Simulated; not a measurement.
# AsBr− (doublet): correlated methods under varied settings at distance As1–Br2 = 2.438 Å

Aim: run AsBr− (doublet) at one geometry under a spread of methods and options, and see what each costs and gives.

Computed with an electronic-structure code, Gaussian basis. Level: the settings change from run to run.

20 further runs of the same task are left out: 1 for a known fault of the program, 18 that didn't finish, 1 set aside as unsound or not needed.

## 1. The system

The geometry derives from a PBE0/def2-TZVPD stationary point (not a proven minimum). One bond is set to the value named and the two fragments are kept rigid. No spin-orbit coupling is included. The filled d shell of As, Br may be among the frozen orbitals whatever the setting's name suggests; the logs give the count.

2 atoms, charge -1, spin multiplicity 2.

Atoms are counted from 1 here; the program's logs count them from 0.

Bond lengths: As1–Br2 2.438 Å.

## 2. HF/STO-3G

in.yaml reads:

```yaml
crystal:
  periodic: [false, false, false]
  atoms:
    - {symbol: As, position_ang: [0.000000, 0.000000, 0.000000]}
    - {symbol: Br, position_ang: [0.000000, 0.000000, 2.438300]}
basis:
  gaussian: {orbitals: STO-3G}
total_charge: -1
magnetization: {spin_polarized: true, initial_magnetization: 1}
hamiltonian: {xc: hf}
output: {forces: true, orbitals: {seedname: orbitals}}
```

Run with:

```bash
$ dft run in.yaml --threads 1 --pin off --events-out ev --progress --plain --max-ram 2393MiB
```

Output:

```text
Functional definition: HF
  name "HF"
  cite "Fock, Z. Phys. 61, 126 (1930) doi:10.1007/BF01340294"
  parent pbe
  exchange = exact_x
  correlation = 0
350 factors; integrals over basis functions are off by at most 1.1e-5 eV
mean field evaluation 1: about -129357.3430 eV, gradient 4.2e0 eV
mean field evaluation 2: about -129357.3573 eV, gradient 4.2e0 eV
mean field evaluation 4: about -129357.6285 eV, gradient 3.0e-1 eV
mean field evaluation 8: about -129357.6313 eV, gradient 6.3e-6 eV
mean field evaluation 16: about -129354.7104 eV, gradient 6.3e0 eV
mean field -129357.63130351 eV, -4753.8052686523 hartree, gradient 6.3e-6 eV, S^2 0.752334; 0 other end points of the search recorded, 0 dependent functions left out
the calculation of the forces begins
reference -129357.63130351 eV, -4753.8052686523 hartree; 35, 34 occupied and 1, 2 virtual orbitals, 350 factors
Total energy: -129357.63130351 eV, -4753.8052686523 hartree
Atom 0 at     0.000000     0.000000     0.000000 Å, force     0.000000     0.000000     0.450101 eV/Å
Atom 1 at     0.000000     0.000000     2.438300 Å, force    -0.000000    -0.000000    -0.450101 eV/Å
Dipole moment:     0.000000     0.000000     0.177101 e Å
```

Wall time 0.39 s (1 thread of AMD EPYC 9R45, shared host).

From the report: ⟨S²⟩ of the determinant 0.752 (pure doublet: 0.75).

## 3. HF/cc-pVDZ

in.yaml reads:

```yaml
crystal:
  periodic: [false, false, false]
  atoms:
    - {symbol: As, position_ang: [0.000000, 0.000000, 0.000000]}
    - {symbol: Br, position_ang: [0.000000, 0.000000, 2.438300]}
basis:
  gaussian: {orbitals: cc-pVDZ}
total_charge: -1
magnetization: {spin_polarized: false, initial_magnetization: 1}
hamiltonian: {xc: hf}
output: {orbitals: {seedname: orbitals}}
```

Launched as before.

Output:

```text
Functional definition: HF
  name "HF"
  cite "Fock, Z. Phys. 61, 126 (1930) doi:10.1007/BF01340294"
  parent pbe
  exchange = exact_x
  correlation = 0
646 factors; integrals over basis functions are off by at most 1.1e-3 eV
mean field evaluation 1: about -130792.8708 eV, gradient 1.4e1 eV
mean field evaluation 2: about -130792.8739 eV, gradient 1.4e1 eV
mean field evaluation 4: about -130793.7403 eV, gradient 8.4e-1 eV
mean field evaluation 8: about -130793.7453 eV, gradient 6.0e-4 eV
mean field -130793.74527686 eV, -4806.5814837399 hartree, gradient 1.4e-5 eV, S^2 0.750000; 0 other end points of the search recorded, 0 dependent functions left out
reference -130793.74527686 eV, -4806.5814837399 hartree; 35, 34 occupied and 19, 20 virtual orbitals, 646 factors
Total energy: -130793.74527686 eV, -4806.5814837399 hartree
```

It took 0.78 s on 1 thread of AMD EPYC 9R45, shared host.

## 4. CCSD on ROHF/STO-3G

in.yaml reads:

```yaml
crystal:
  periodic: [false, false, false]
  atoms:
    - {symbol: As, position_ang: [0.000000, 0.000000, 0.000000]}
    - {symbol: Br, position_ang: [0.000000, 0.000000, 2.438300]}
basis:
  gaussian: {orbitals: STO-3G}
total_charge: -1
magnetization: {spin_polarized: false, initial_magnetization: 1}
correlation: {method: ccsd, electrons: valence}
accuracy: high
output: {forces: true}
```

Launched as before.

Output:

```text
Functional definition: HF
  name "HF"
  cite "Fock, Z. Phys. 61, 126 (1930) doi:10.1007/BF01340294"
  parent pbe
  exchange = exact_x
  correlation = 0
434 factors; integrals over basis functions are off by at most 9.7e-9 eV
mean field evaluation 1: about -129357.3437 eV, gradient 5.1e0 eV
mean field evaluation 2: about -129357.3937 eV, gradient 5.1e0 eV
mean field evaluation 4: about -129357.6193 eV, gradient 1.1e-1 eV
mean field evaluation 8: about -129357.6191 eV, gradient 1.8e-5 eV
mean field evaluation 16: about -129357.6191 eV, gradient 7.6e-4 eV
mean field evaluation 32: about -129357.6194 eV, gradient 1.4e-2 eV
mean field -129357.61911911 eV, -4753.8048208837 hartree, gradient 4.7e-8 eV, S^2 0.750000; 2 other end points of the search recorded, 0 dependent functions left out
18 core orbitals not correlated: weight in the atoms' cores, before any rotation towards them, 1.000 or more for the frozen orbitals, at most 0.000 for the correlated occupied ones
reference -129357.61911911 eV, -4753.8048208837 hartree; 17, 16 occupied and 1, 2 virtual orbitals, 434 factors
second order -0.29841374 eV of doubles, -0.00583347 eV of singles
cycle   1  -0.38184823 eV  change   -7.7e-2 eV  update   3.2e-2
cycle   2  -0.42809504 eV  change   -4.6e-2 eV  update   1.3e-2
cycle   3  -0.43032329 eV  change   -2.2e-3 eV  update   3.3e-3
cycle   4  -0.43075087 eV  change   -4.3e-4 eV  update   1.4e-3
cycle   5  -0.43105474 eV  change   -3.0e-4 eV  update   5.6e-4
cycle   6  -0.43106052 eV  change   -5.8e-6 eV  update   1.7e-4
cycle   7  -0.43106727 eV  change   -6.8e-6 eV  update   7.2e-5
cycle   8  -0.43107699 eV  change   -9.7e-6 eV  update   2.8e-5
cycle   9  -0.43107275 eV  change    4.2e-6 eV  update   6.9e-6
cycle  10  -0.43107399 eV  change   -1.2e-6 eV  update   2.5e-6
cycle  11  -0.43107411 eV  change   -1.2e-7 eV  update   7.9e-7
cycle  12  -0.43107430 eV  change   -1.9e-7 eV  update   2.8e-7
cycle  13  -0.43107416 eV  change    1.4e-7 eV  update   8.4e-8
cycle  14  -0.43107415 eV  change    1.4e-8 eV  update   2.4e-8
cycle  15  -0.43107417 eV  change   -2.0e-8 eV  update   1.2e-8
cycle  16  -0.43107409 eV  change    7.2e-8 eV  update   2.8e-8
cycle  17  -0.43107407 eV  change    2.9e-8 eV  update   1.1e-8
cycle  18  -0.43107406 eV  change    1.9e-9 eV  update   1.6e-9
the calculation of the forces begins
Total energy: -129358.05019317 eV, -4753.8206625633 hartree
Atom 0 at     0.000000     0.000000     0.000000 Å, force     0.000000     0.000000     0.218301 eV/Å
Atom 1 at     0.000000     0.000000     2.438300 Å, force    -0.000000    -0.000000    -0.218301 eV/Å
Dipole moment:     0.000000     0.000000     0.233455 e Å
```

It took 1.6 s on 1 thread of AMD EPYC 9R45, shared host.

From the report: correlation -0.4311 eV; T1 0.005; largest double amplitude 0.10.

## 5. BCCD(T) on UHF/cc-pVDZ

in.yaml reads:

```yaml
crystal:
  periodic: [false, false, false]
  atoms:
    - {symbol: As, position_ang: [0.000000, 0.000000, 0.000000]}
    - {symbol: Br, position_ang: [0.000000, 0.000000, 2.438300]}
basis:
  gaussian: {orbitals: cc-pVDZ}
total_charge: -1
magnetization: {spin_polarized: true, initial_magnetization: 1}
correlation: {method: bccd_t, electrons: outside_noble_gas}
```

The command is unchanged.

Output:

```text
Functional definition: HF
  name "HF"
  cite "Fock, Z. Phys. 61, 126 (1930) doi:10.1007/BF01340294"
  parent pbe
  exchange = exact_x
  correlation = 0
646 factors; integrals over basis functions are off by at most 1.1e-3 eV
mean field evaluation 1: about -130792.8133 eV, gradient 1.1e1 eV
mean field evaluation 2: about -130792.8165 eV, gradient 1.1e1 eV
mean field evaluation 4: about -130793.8117 eV, gradient 1.1e0 eV
mean field evaluation 8: about -130793.8379 eV, gradient 6.8e-4 eV
mean field evaluation 16: about -130793.8350 eV, gradient 1.4e-1 eV
mean field evaluation 32: about -130793.8343 eV, gradient 1.1e-1 eV
mean field evaluation 64: about -130792.3339 eV, gradient 1.2e-2 eV
mean field evaluation 96: about -130790.9855 eV, gradient 7.4e-2 eV
mean field evaluation 128: about -130792.3347 eV, gradient 1.0e-1 eV
mean field evaluation 160: about -130790.9858 eV, gradient 2.0e-1 eV
mean field -130793.83785521 eV, -4806.5848859313 hartree, gradient 3.8e-6 eV, S^2 0.759040; 7 other end points of the search recorded, 0 dependent functions left out
determinant -130793.83785521 eV, -4806.5848859313 hartree, with singles and doubles -130799.74454869 eV, -4806.8019529131 hartree
determinant -130792.34393690 eV, -4806.5299854464 hartree, with singles and doubles -130798.14421123 eV, -4806.7431415963 hartree
determinant -130792.33391920 eV, -4806.5296173026 hartree, with singles and doubles -130798.09806250 eV, -4806.7414456618 hartree
determinant -130790.98564151 eV, -4806.4800690114 hartree, with singles and doubles -130797.11035992 eV, -4806.7051482614 hartree
28 core orbitals not correlated: weight in the atoms' cores, before any rotation towards them, 1.000 or more for the frozen orbitals, at most 0.000 for the correlated occupied ones
reference -130793.83785521 eV, -4806.5848859313 hartree; 7, 6 occupied and 19, 20 virtual orbitals, 646 factors
second order -5.25044441 eV of doubles, -0.00000000 eV of singles
cycle   1  -5.90126513 eV  change    5.4e-3 eV  update   5.3e-3
cycle   2  -5.90048890 eV  change    7.8e-4 eV  update   1.1e-3
cycle   3  -5.90046879 eV  change    2.0e-5 eV  update   5.2e-4
cycle   4  -5.90034908 eV  change    1.2e-4 eV  update   2.3e-4
cycle   5  -5.90043392 eV  change   -8.5e-5 eV  update   9.5e-5
cycle   6  -5.90043939 eV  change   -5.5e-6 eV  update   3.8e-5
cycle   7  -5.90043653 eV  change    2.9e-6 eV  update   1.3e-5
perturbative correction -0.12654553 eV, -0.0046504624 hartree
Total energy: -130799.86483727 eV, -4806.8063734369 hartree
```

Run time: 4 s. Hardware: 1 thread of AMD EPYC 9R45, shared host.

From the report: ⟨S²⟩ of the determinant 0.759 (pure doublet: 0.75); correlation -6.0270 eV; largest double amplitude 0.08.

## 6. BCCD(T)/6-31G

in.yaml reads:

```yaml
crystal:
  periodic: [false, false, false]
  atoms:
    - {symbol: As, position_ang: [0.000000, 0.000000, 0.000000]}
    - {symbol: Br, position_ang: [0.000000, 0.000000, 2.438300]}
basis:
  gaussian: {orbitals: 6-31G}
total_charge: -1
magnetization: {spin_polarized: false, initial_magnetization: 1}
hamiltonian: {xc: {name: PBE}}
correlation: {method: bccd_t, electrons: outside_noble_gas}
```

Launched as before.

Output:

```text
Functional definition: PBE
  name "PBE"
  cite "Perdew, Burke & Ernzerhof, Phys. Rev. Lett. 77, 3865 (1996) doi:10.1103/PhysRevLett.77.3865"
  parent pbe
  parameter kappa = 0.804
  parameter beta = 0.06672455060314922
  exchange = pbe_x(kappa = kappa, mu = beta*pi^2/3)
  correlation = pbe_c(beta = beta)
516 factors; integrals over basis functions are off by at most 6.8e-4 eV
mean field evaluation 1: about -130845.4168 eV, gradient 3.2e1 eV
mean field evaluation 2: about -130845.4112 eV, gradient 3.2e1 eV
mean field evaluation 4: about -130848.8300 eV, gradient 5.2e0 eV
mean field evaluation 8: about -130848.8795 eV, gradient 1.7e0 eV
mean field evaluation 16: about -130848.8869 eV, gradient 1.2e-5 eV
mean field evaluation 32: about -130846.3912 eV, gradient 6.3e0 eV
mean field -130848.88687306 eV, -4808.6079000240 hartree, gradient 2.9e-6 eV, S^2 0.750000; 5 other end points of the search recorded, 0 dependent functions left out
mean field evaluation 64: about -130776.2278 eV, gradient 6.5e0 eV
28 core orbitals not correlated: weight in the atoms' cores, before any rotation towards them, 0.999 or more for the frozen orbitals, at most 0.000 for the correlated occupied ones
reference -130775.83082660 eV, -4805.9231398357 hartree; 7, 6 occupied and 23, 24 virtual orbitals, 516 factors
second order -2.07590317 eV of doubles, -0.24471860 eV of singles
cycle   1  -2.48606908 eV  change   -1.8e-1 eV  update   5.7e-2
cycle   2  -2.55915156 eV  change   -7.3e-2 eV  update   1.8e-2
cycle   3  -2.58885070 eV  change   -3.0e-2 eV  update   8.0e-3
cycle   4  -2.58938772 eV  change   -5.4e-4 eV  update   2.8e-3
cycle   5  -2.58931004 eV  change    7.8e-5 eV  update   1.1e-3
cycle   6  -2.58932385 eV  change   -1.4e-5 eV  update   3.4e-4
cycle   7  -2.58932835 eV  change   -4.5e-6 eV  update   9.8e-5
cycle   8  -2.58933196 eV  change   -3.6e-6 eV  update   3.5e-5
cycle   9  -2.58933082 eV  change    1.1e-6 eV  update   1.3e-5
perturbative correction -0.05392630 eV, -0.0019817550 hartree
Total energy: -130778.47408372 eV, -4806.0202777431 hartree
```

Run time: 3.4 s. Hardware: 1 thread of AMD EPYC 9R45, shared host.

From the report: correlation -2.6433 eV; largest double amplitude 0.08.

## 7. CASSCF(11,7)/def2-SVP

in.yaml reads:

```yaml
crystal:
  periodic: [false, false, false]
  atoms:
    - {symbol: As, position_ang: [0.000000, 0.000000, 0.000000]}
    - {symbol: Br, position_ang: [0.000000, 0.000000, 2.438300]}
basis:
  gaussian: {orbitals: def2-SVP}
total_charge: -1
magnetization: {spin_polarized: false, initial_magnetization: 1}
correlation: {active_space: {window: {electrons: 11, orbitals: 7}}}
```

The command is unchanged.

Output:

```text
Functional definition: HF
  name "HF"
  cite "Fock, Z. Phys. 61, 126 (1930) doi:10.1007/BF01340294"
  parent pbe
  exchange = exact_x
  correlation = 0
619 factors; integrals over basis functions are off by at most 9.5e-4 eV
mean field evaluation 1: about -130778.2522 eV, gradient 1.5e1 eV
mean field evaluation 2: about -130778.2646 eV, gradient 1.5e1 eV
mean field evaluation 4: about -130779.1277 eV, gradient 1.1e0 eV
mean field evaluation 8: about -130779.1363 eV, gradient 6.4e-5 eV
mean field evaluation 16: about -130779.1363 eV, gradient 1.5e-3 eV
mean field -130779.13633491 eV, -4806.0446150256 hartree, gradient 4.8e-6 eV, S^2 0.750000; 2 other end points of the search recorded, 0 dependent functions left out
reference -130779.13633491 eV, -4806.0446150256 hartree; 35, 34 occupied and 29, 30 virtual orbitals, 619 factors
state -130779.54525451 eV, -4806.0596425435 hartree
Total energy: -130779.54525451 eV, -4806.0596425435 hartree
```

It took 4.3 s on 1 thread of AMD EPYC 9R45, shared host.

From the report: 147 determinants; active occupations 2.00, 2.00, 2.00, 1.99, 1.97, 1.00, 0.03.

## 8. CISDTQ/STO-3G

in.yaml reads:

```yaml
crystal:
  periodic: [false, false, false]
  atoms:
    - {symbol: As, position_ang: [0.000000, 0.000000, 0.000000]}
    - {symbol: Br, position_ang: [0.000000, 0.000000, 2.438300]}
basis:
  gaussian: {orbitals: STO-3G}
total_charge: -1
magnetization: {spin_polarized: false, initial_magnetization: 1}
correlation: {active_space: {ras: {orbitals: [6, 1, 1], electrons: 13, max_holes: 4, max_particles: 4}, fixed_orbitals: true}}
```

Same command.

Output:

```text
Functional definition: HF
  name "HF"
  cite "Fock, Z. Phys. 61, 126 (1930) doi:10.1007/BF01340294"
  parent pbe
  exchange = exact_x
  correlation = 0
350 factors; integrals over basis functions are off by at most 1.1e-5 eV
mean field evaluation 1: about -129357.3816 eV, gradient 5.1e0 eV
mean field evaluation 2: about -129357.3959 eV, gradient 5.1e0 eV
mean field evaluation 4: about -129357.6190 eV, gradient 1.1e-1 eV
mean field evaluation 8: about -129357.6191 eV, gradient 2.1e-6 eV
mean field evaluation 16: about -129357.6191 eV, gradient 2.1e-6 eV
mean field -129357.61906089 eV, -4753.8048187442 hartree, gradient 2.1e-6 eV, S^2 0.750000; 2 other end points of the search recorded, 0 dependent functions left out
reference -129357.61906089 eV, -4753.8048187442 hartree; 35, 34 occupied and 1, 2 virtual orbitals, 350 factors
state -129358.05123176 eV, -4753.8207007309 hartree
Total energy: -129358.05123176 eV, -4753.8207007309 hartree
```

It took 0.3 s on 1 thread of AMD EPYC 9R45, shared host.

From the report: 56 determinants.

## 9. HF/def2-mTZVP

in.yaml reads:

```yaml
crystal:
  periodic: [false, false, false]
  atoms:
    - {symbol: As, position_ang: [0.000000, 0.000000, 0.000000]}
    - {symbol: Br, position_ang: [0.000000, 0.000000, 2.438300]}
basis:
  gaussian: {orbitals: def2-mTZVP}
total_charge: -1
magnetization: {spin_polarized: false, initial_magnetization: 1}
hamiltonian: {xc: hf}
scf: {lower_state_search: off}
output: {orbitals: {seedname: orbitals}}
```

Same command.

Output:

```text
Functional definition: HF
  name "HF"
  cite "Fock, Z. Phys. 61, 126 (1930) doi:10.1007/BF01340294"
  parent pbe
  exchange = exact_x
  correlation = 0
these checks for a lower state are left out or cut short: stability, starts, cluster_reference, orbital_swaps, neighbouring_geometries, increment
692 factors; integrals over basis functions are off by at most 9.4e-4 eV
mean field evaluation 1: about -130794.3468 eV, gradient 1.7e1 eV
mean field evaluation 2: about -130794.3611 eV, gradient 1.7e1 eV
mean field evaluation 4: about -130795.3532 eV, gradient 1.3e0 eV
mean field evaluation 8: about -130795.3629 eV, gradient 9.7e-5 eV
mean field -130795.36287944 eV, -4806.6409295381 hartree, gradient 5.0e-6 eV, S^2 0.750000; 0 other end points of the search recorded, 0 dependent functions left out
reference -130795.36287944 eV, -4806.6409295381 hartree; 35, 34 occupied and 37, 38 virtual orbitals, 692 factors
Total energy: -130795.36287944 eV, -4806.6409295381 hartree
Checks for a lower state left out: stability, starts, cluster_reference, orbital_swaps, neighbouring_geometries, increment
```

Run time: 0.6 s. Hardware: 1 thread of AMD EPYC 9R45, shared host.

## 10. CISD/aug-cc-pVDZ

in.yaml reads:

```yaml
crystal:
  periodic: [false, false, false]
  atoms:
    - {symbol: As, position_ang: [0.000000, 0.000000, 0.000000]}
    - {symbol: Br, position_ang: [0.000000, 0.000000, 2.438300]}
basis:
  gaussian: {orbitals: aug-cc-pVDZ}
total_charge: -1
magnetization: {spin_polarized: false, initial_magnetization: 1}
correlation: {active_space: {ras: {orbitals: [6, 1, 37], electrons: 13, max_holes: 2, max_particles: 2}, fixed_orbitals: true}}
scf: {lower_state_search: light}
```

Launched as before.

Output:

```text
Functional definition: HF
  name "HF"
  cite "Fock, Z. Phys. 61, 126 (1930) doi:10.1007/BF01340294"
  parent pbe
  exchange = exact_x
  correlation = 0
819 factors; integrals over basis functions are off by at most 7.1e-4 eV
mean field evaluation 1: about -130792.9744 eV, gradient 1.6e1 eV
mean field evaluation 2: about -130792.9746 eV, gradient 1.6e1 eV
mean field evaluation 4: about -130794.2510 eV, gradient 1.2e0 eV
mean field evaluation 8: about -130794.2660 eV, gradient 1.6e-4 eV
mean field evaluation 16: about -130789.5613 eV, gradient 4.4e-2 eV
mean field evaluation 32: about -130794.2660 eV, gradient 1.5e-3 eV
mean field evaluation 64: about -130794.2656 eV, gradient 1.8e-1 eV
mean field -130794.26598223 eV, -4806.6006193091 hartree, gradient 2.3e-6 eV, S^2 0.750000; 7 other end points of the search recorded, 0 dependent functions left out
reference -130794.26598223 eV, -4806.6006193091 hartree; 35, 34 occupied and 37, 38 virtual orbitals, 819 factors
state -130800.23572411 eV, -4806.8200032770 hartree
Total energy: -130800.23572411 eV, -4806.8200032770 hartree
```

Run time: 10 s. Hardware: 1 thread of AMD EPYC 9R45, shared host.

From the report: 33,497 determinants.

## 11. All runs side by side

Where basis and cores are those of an earlier UCCSDT(Q)/aug-cc-pVDZ run (-130801.1020 eV), and the state is the same kind, the miss against it is given.

```
                          level         correlated  functions   energy (eV)  from UCCSDT(Q) (meV)    time
                      HF/STO-3G                            36  -129357.6313                        0.39 s
                     HF/cc-pVDZ                            54  -130793.7453                        0.78 s
            CCSD on ROHF/STO-3G            valence         36  -129358.0502                         1.6 s
         BCCD(T) on UHF/cc-pVDZ  outside noble gas         54  -130799.8648                           4 s
BCCD(T)/6-31G (on PBE orbitals)  outside noble gas         58  -130778.4741                         3.4 s
          CASSCF(11,7)/def2-SVP                            64  -130779.5453                         4.3 s
                  CISDTQ/STO-3G  outside noble gas         36  -129358.0512                         0.3 s
                  HF/def2-mTZVP                            72  -130795.3629                         0.6 s
               CISD/aug-cc-pVDZ  outside noble gas         72  -130800.2357                 866.3    10 s
```

## 12. What came out

```
quantity                   value
    runs                       9
quickest    CISDTQ/STO-3G, 0.3 s
 slowest  CISD/aug-cc-pVDZ, 10 s
```

In words: Total energies in different bases, with other cores or another treatment of relativity can't be set against each other. CISD/aug-cc-pVDZ took 33 times as long as CISDTQ/STO-3G; the jobs differ in more than the method.
